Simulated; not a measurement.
# CH7BOSi: single points with varied inputs

Aim: run CH7BOSi under a spread of inputs, and see what each costs and gives.

Method: the settings change from run to run; program: unnamed code, Gaussian basis.

## 1. The geometry

The structure was relaxed beforehand with PBE0-D4 in a triple-zeta def2 set.

SMILES `BO[SiH2]C`, 11 atoms, charge 0, spin multiplicity 1.

Atoms are counted from 1 here; the program's logs count them from 0.

Bond lengths: B1–O2 1.344 Å, B1–H5 1.205 Å, B1–H6 1.200 Å, O2–Si3 1.663 Å, Si3–C4 1.855 Å, Si3–H7 1.485 Å, Si3–H8 1.488 Å, C4–H9 1.093 Å, C4–H10 1.092 Å, C4–H11 1.092 Å. Angles: O2–B1–H5 120.2°, O2–B1–H6 118.1°, H5–B1–H6 121.7°, B1–O2–Si3 132.5°, O2–Si3–C4 108.8°, O2–Si3–H7 106.8°, O2–Si3–H8 109.0°, C4–Si3–H7 111.1°, C4–Si3–H8 111.5°, H7–Si3–H8 109.5°, Si3–C4–H9 110.3°, Si3–C4–H10 111.0°, Si3–C4–H11 110.8°, H9–C4–H10 108.1°, H9–C4–H11 108.2°, H10–C4–H11 108.4°.

## 2. CAM-B3LYP/aug-cc-pVTZ

This run has multiplicity 3, atoms shaken by 0.08 Å, the search for lower states set to full.

The input, in.yaml:

```yaml
crystal:
  periodic: [false, false, false]
  atoms:
    - {symbol: B, position_ang: [-0.773610, 1.986308, 0.507149]}
    - {symbol: O, position_ang: [0.052179, 0.958481, 0.571463]}
    - {symbol: Si, position_ang: [0.007484, -0.603095, 0.446307]}
    - {symbol: C, position_ang: [0.976660, -1.171762, -0.972915]}
    - {symbol: H, position_ang: [-1.985967, 1.791187, 0.306028]}
    - {symbol: H, position_ang: [-0.681759, 3.152031, 0.509330]}
    - {symbol: H, position_ang: [0.351695, -1.082875, 1.798298]}
    - {symbol: H, position_ang: [-1.498959, -1.073416, 0.433183]}
    - {symbol: H, position_ang: [0.997604, -2.343200, -0.919701]}
    - {symbol: H, position_ang: [0.663265, -0.896804, -1.802463]}
    - {symbol: H, position_ang: [2.014524, -0.944799, -0.889486]}
basis:
  gaussian: {orbitals: aug-cc-pVTZ}
magnetization: {spin_polarized: true, initial_magnetization: 2}
hamiltonian: {xc: {name: CAM-B3LYP}}
scf: {lower_state_search: full}
```

The run is started by

```console
$ dft run in.yaml --threads 2 --pin off --events-out ev --progress --plain --max-ram 4352MiB
```

Log, shortened:

```text
Functional definition: CAM-B3LYP
  name "CAM-B3LYP"
  cite "Yanai, Tew & Handy, Chem. Phys. Lett. 393, 51 (2004) doi:10.1016/j.cplett.2004.06.011"
  cite "Iikura, Tsuneda, Yanai & Hirao, J. Chem. Phys. 115, 3540 (2001) doi:10.1063/1.1383587"
  cite "Becke, Phys. Rev. A 38, 3098 (1988) doi:10.1103/PhysRevA.38.3098"
  cite "Lee, Yang & Parr, Phys. Rev. B 37, 785 (1988) doi:10.1103/PhysRevB.37.785"
  cite "Vosko, Wilk & Nusair, Can. J. Phys. 58, 1200 (1980) doi:10.1139/p80-159"
[...]
  # Exact exchange under (alpha + beta erf(omega r))/r, Becke's under what is left of 1/r.
[...]
1445 factors; their error is unknown
608 factors; integrals over basis functions are off by at most 3.2e-5 eV
[...]
mean field -11748.18038374 eV, -431.7376658997 hartree, gradient 8.7e-5 eV, S^2 2.005669; 5 other end points of the search recorded, 0 dependent functions left out
reference -11748.18056487 eV, -431.7376725560 hartree; 21, 19 occupied and 328, 330 virtual orbitals, 1445 factors
Total energy: -11748.18056487 eV, -431.7376725560 hartree
```

Run time: 42 s. Hardware: 2 threads of AMD EPYC 9R45, shared host; peak memory 1.9 GiB.

⟨S²⟩ 2.006.

## 3. CAM-B3LYP/aug-cc-pVTZ

Set apart from the defaults: density fitting with cc-pVTZ-jkfit.

The input, in.yaml:

```yaml
crystal:
  periodic: [false, false, false]
  atoms:
    - {symbol: B, position_ang: [-0.857992, 2.029674, 0.470573]}
    - {symbol: O, position_ang: [0.057361, 1.048935, 0.559665]}
    - {symbol: Si, position_ang: [-0.061996, -0.609125, 0.504658]}
    - {symbol: C, position_ang: [0.958666, -1.235345, -0.912285]}
    - {symbol: H, position_ang: [-2.022716, 1.758895, 0.323178]}
    - {symbol: H, position_ang: [-0.478627, 3.165799, 0.539016]}
    - {symbol: H, position_ang: [0.452004, -1.119988, 1.800295]}
    - {symbol: H, position_ang: [-1.492983, -0.987200, 0.353532]}
    - {symbol: H, position_ang: [0.932949, -2.327845, -0.944345]}
    - {symbol: H, position_ang: [0.578990, -0.858687, -1.864864]}
    - {symbol: H, position_ang: [1.999844, -0.922014, -0.808723]}
basis:
  gaussian: {orbitals: aug-cc-pVTZ, fitting: {mean_field: cc-pVTZ-jkfit}}
hamiltonian: {xc: {name: CAM-B3LYP}}
```

The command is unchanged.

Log, shortened:

```text
Functional definition: CAM-B3LYP
  name "CAM-B3LYP"
  cite "Yanai, Tew & Handy, Chem. Phys. Lett. 393, 51 (2004) doi:10.1016/j.cplett.2004.06.011"
  cite "Iikura, Tsuneda, Yanai & Hirao, J. Chem. Phys. 115, 3540 (2001) doi:10.1063/1.1383587"
  cite "Becke, Phys. Rev. A 38, 3098 (1988) doi:10.1103/PhysRevA.38.3098"
  cite "Lee, Yang & Parr, Phys. Rev. B 37, 785 (1988) doi:10.1103/PhysRevB.37.785"
  cite "Vosko, Wilk & Nusair, Can. J. Phys. 58, 1200 (1980) doi:10.1139/p80-159"
[...]
  # Exact exchange under (alpha + beta erf(omega r))/r, Becke's under what is left of 1/r.
[...]
568 factors; integrals over basis functions are off by at most 7.4e-1 eV
568 factors; integrals over basis functions are off by at most 1.3e-2 eV
[...]
mean field -11754.49840010 eV, -431.9698487185 hartree, gradient 9.5e-6 eV, S^2 0.000000; 0 other end points of the search recorded, 0 dependent functions left out
reference -11754.49856725 eV, -431.9698548613 hartree; 20, 20 occupied and 329, 329 virtual orbitals, 568 factors
Total energy: -11754.49856725 eV, -431.9698548613 hartree
```

Run time: 3.1 s. Hardware: 2 threads of AMD EPYC 9R45, shared host; peak memory 1.1 GiB.

## 4. r2SCAN50/6-31G

Changes to in.yaml since step 3:

```diff
@@ -15,3 +15,4 @@
 basis:
-  gaussian: {orbitals: aug-cc-pVTZ, fitting: {mean_field: cc-pVTZ-jkfit}}
-hamiltonian: {xc: {name: CAM-B3LYP}}
+  gaussian: {orbitals: 6-31G}
+hamiltonian: {xc: {name: r2SCAN50}}
+output: {forces: true}
```

The command is unchanged.

Log, shortened:

```text
Functional definition: r2SCAN50
  name "r2SCAN50"
  cite "Bursch, Neugebauer, Ehlert & Grimme, J. Chem. Phys. 156, 134105 (2022) doi:10.1063/5.0086040"
  cite "Furness, Kaplan, Ning, Perdew & Sun, J. Phys. Chem. Lett. 11, 8208 (2020) doi:10.1021/acs.jpclett.0c02405"
  cite "Furness, Kaplan, Ning, Perdew & Sun, J. Phys. Chem. Lett. 11, 9248 (2020) doi:10.1021/acs.jpclett.0c03077"
  parent r2scan
[...]
692 factors; integrals over basis functions are off by at most 2.6e-4 eV
[...]
mean field -11747.16483751 eV, -431.7003452642 hartree, gradient 3.7e-5 eV, S^2 0.000000; 0 other end points of the search recorded, 0 dependent functions left out
[...]
reference -11747.16484260 eV, -431.7003454513 hartree; 20, 20 occupied and 34, 34 virtual orbitals, 692 factors
Total energy: -11747.16484260 eV, -431.7003454513 hartree
[...]
Atom 1 at     0.057361     1.048935     0.559665 Å, force    -0.084982     1.403955     0.014423 eV/Å
Atom 2 at    -0.061996    -0.609125     0.504658 Å, force     0.079127    -1.836182     0.317197 eV/Å
Atom 3 at     0.958666    -1.235345    -0.912285 Å, force     0.337100    -0.306216    -0.522593 eV/Å
Atom 4 at    -2.022716     1.758895     0.323178 Å, force     0.225584     0.028947     0.029554 eV/Å
Atom 5 at    -0.478627     3.165799     0.539016 Å, force    -0.170179    -0.285912    -0.027806 eV/Å
Atom 6 at     0.452004    -1.119988     1.800295 Å, force     0.001889    -0.058494     0.062835 eV/Å
Atom 7 at    -1.492983    -0.987200     0.353532 Å, force    -0.129398     0.016793    -0.020206 eV/Å
Atom 8 at     0.932949    -2.327845    -0.944345 Å, force     0.030722     0.243151    -0.031900 eV/Å
Atom 9 at     0.578990    -0.858687    -1.864864 Å, force     0.124423    -0.091253     0.210453 eV/Å
Atom 10 at     1.999844    -0.922014    -0.808723 Å, force    -0.258917    -0.058505    -0.039496 eV/Å
Dipole moment:    -0.015410    -0.389882    -0.148254 e Å
```

Run time: 0.9 s. Hardware: 2 threads of AMD EPYC 9R45, shared host.

Largest force 1.865 eV/Å, dipole 2.00 D.

## 5. PBE/def2-SVPD

This run has D3(BJ) with three-body dispersion.

Changes to in.yaml since step 4:

```diff
@@ -15,4 +15,4 @@
 basis:
-  gaussian: {orbitals: 6-31G}
-hamiltonian: {xc: {name: r2SCAN50}}
+  gaussian: {orbitals: def2-SVPD}
+hamiltonian: {xc: {name: PBE}, dispersion: d3bjatm}
 output: {forces: true}
```

The command is unchanged.

Log, shortened:

```text
Functional definition: PBE
  name "PBE"
  cite "Perdew, Burke & Ernzerhof, Phys. Rev. Lett. 77, 3865 (1996) doi:10.1103/PhysRevLett.77.3865"
  parent pbe
[...]
1189 factors; their error is unknown
[...]
mean field -11739.52099118 eV, -431.4194390928 hartree, gradient 6.4e-5 eV, S^2 0.000000; 0 other end points of the search recorded, 0 dependent functions left out
[...]
reference -11739.52103748 eV, -431.4194407942 hartree; 20, 20 occupied and 123, 123 virtual orbitals, 1189 factors
Total energy: -11739.71309034 eV, -431.4264986068 hartree
Atom 0 at    -0.857992     2.029674     0.470573 Å, force    -0.106321     0.152495    -0.006713 eV/Å
Atom 1 at     0.057361     1.048935     0.559665 Å, force     0.407886     0.949692     0.090242 eV/Å
Atom 2 at    -0.061996    -0.609125     0.504658 Å, force    -0.109477    -1.091989     0.000667 eV/Å
Atom 3 at     0.958666    -1.235345    -0.912285 Å, force    -0.083385     0.068019     0.122747 eV/Å
Atom 4 at    -2.022716     1.758895     0.323178 Å, force    -0.354472    -0.092831    -0.044890 eV/Å
Atom 5 at    -0.478627     3.165799     0.539016 Å, force     0.124494     0.367677     0.021504 eV/Å
Atom 6 at     0.452004    -1.119988     1.800295 Å, force     0.117164    -0.086745     0.261169 eV/Å
Atom 7 at    -1.492983    -0.987200     0.353532 Å, force    -0.292999    -0.073921    -0.035474 eV/Å
Atom 8 at     0.932949    -2.327845    -0.944345 Å, force    -0.013036    -0.487789    -0.011337 eV/Å
Atom 9 at     0.578990    -0.858687    -1.864864 Å, force    -0.165727     0.162462    -0.437582 eV/Å
Atom 10 at     1.999844    -0.922014    -0.808723 Å, force     0.475873     0.132929     0.039667 eV/Å
Dipole moment:     0.096206    -0.308367    -0.140236 e Å
```

Wall time 0.85 s (2 threads of AMD EPYC 9R45, shared host).

Largest force 1.097 eV/Å, dipole 1.69 D.

## 6. PBE/x2c-TZVPPall

Options: charge +1, multiplicity 2, D3(BJ) with three-body dispersion, high accuracy.

Changes to in.yaml since step 5:

```diff
@@ -15,4 +15,7 @@
 basis:
-  gaussian: {orbitals: def2-SVPD}
+  gaussian: {orbitals: x2c-TZVPPall}
+total_charge: 1
+magnetization: {spin_polarized: true, initial_magnetization: 1}
 hamiltonian: {xc: {name: PBE}, dispersion: d3bjatm}
+accuracy: high
 output: {forces: true}
```

The command is unchanged.

Log, shortened:

```text
Functional definition: PBE
  name "PBE"
  cite "Perdew, Burke & Ernzerhof, Phys. Rev. Lett. 77, 3865 (1996) doi:10.1103/PhysRevLett.77.3865"
  parent pbe
[...]
4123 factors; integrals over basis functions are off by at most 1.5e-8 eV
[...]
mean field -11755.21437493 eV, -431.9961603084 hartree, gradient 6.2e-8 eV, S^2 0.752378; 5 other end points of the search recorded, 0 dependent functions left out
[...]
reference -11755.21437975 eV, -431.9961604853 hartree; 20, 19 occupied and 213, 214 virtual orbitals, 4123 factors
Total energy: -11755.40643261 eV, -432.0032182979 hartree
Relativity: scalar
Atom 0 at    -0.857992     2.029674     0.470573 Å, force     1.686608    -0.641402     0.159195 eV/Å
Atom 1 at     0.057361     1.048935     0.559665 Å, force    -2.007904     1.557625     0.038448 eV/Å
Atom 2 at    -0.061996    -0.609125     0.504658 Å, force     1.100475    -1.858880     0.715805 eV/Å
Atom 3 at     0.958666    -1.235345    -0.912285 Å, force     0.263628    -0.313409    -0.843685 eV/Å
Atom 4 at    -2.022716     1.758895     0.323178 Å, force    -0.468679     0.155174     0.104276 eV/Å
Atom 5 at    -0.478627     3.165799     0.539016 Å, force    -0.082116     0.630665    -0.159156 eV/Å
Atom 6 at     0.452004    -1.119988     1.800295 Å, force     0.053566     0.156739    -0.001491 eV/Å
Atom 7 at    -1.492983    -0.987200     0.353532 Å, force    -0.364215     0.195808    -0.376996 eV/Å
Atom 8 at     0.932949    -2.327845    -0.944345 Å, force    -0.135367    -0.207382     0.165358 eV/Å
Atom 9 at     0.578990    -0.858687    -1.864864 Å, force    -0.255663     0.138053    -0.141591 eV/Å
Atom 10 at     1.999844    -0.922014    -0.808723 Å, force     0.209667     0.187008     0.339837 eV/Å
Dipole moment:    -0.305050     0.287489    -0.087403 e Å
```

Run time: 18 s. Hardware: 2 threads of AMD EPYC 9R45, shared host; peak memory 1.6 GiB.

Largest force 2.542 eV/Å, ⟨S²⟩ 0.752.

(Part 1 of 2 ends here.)
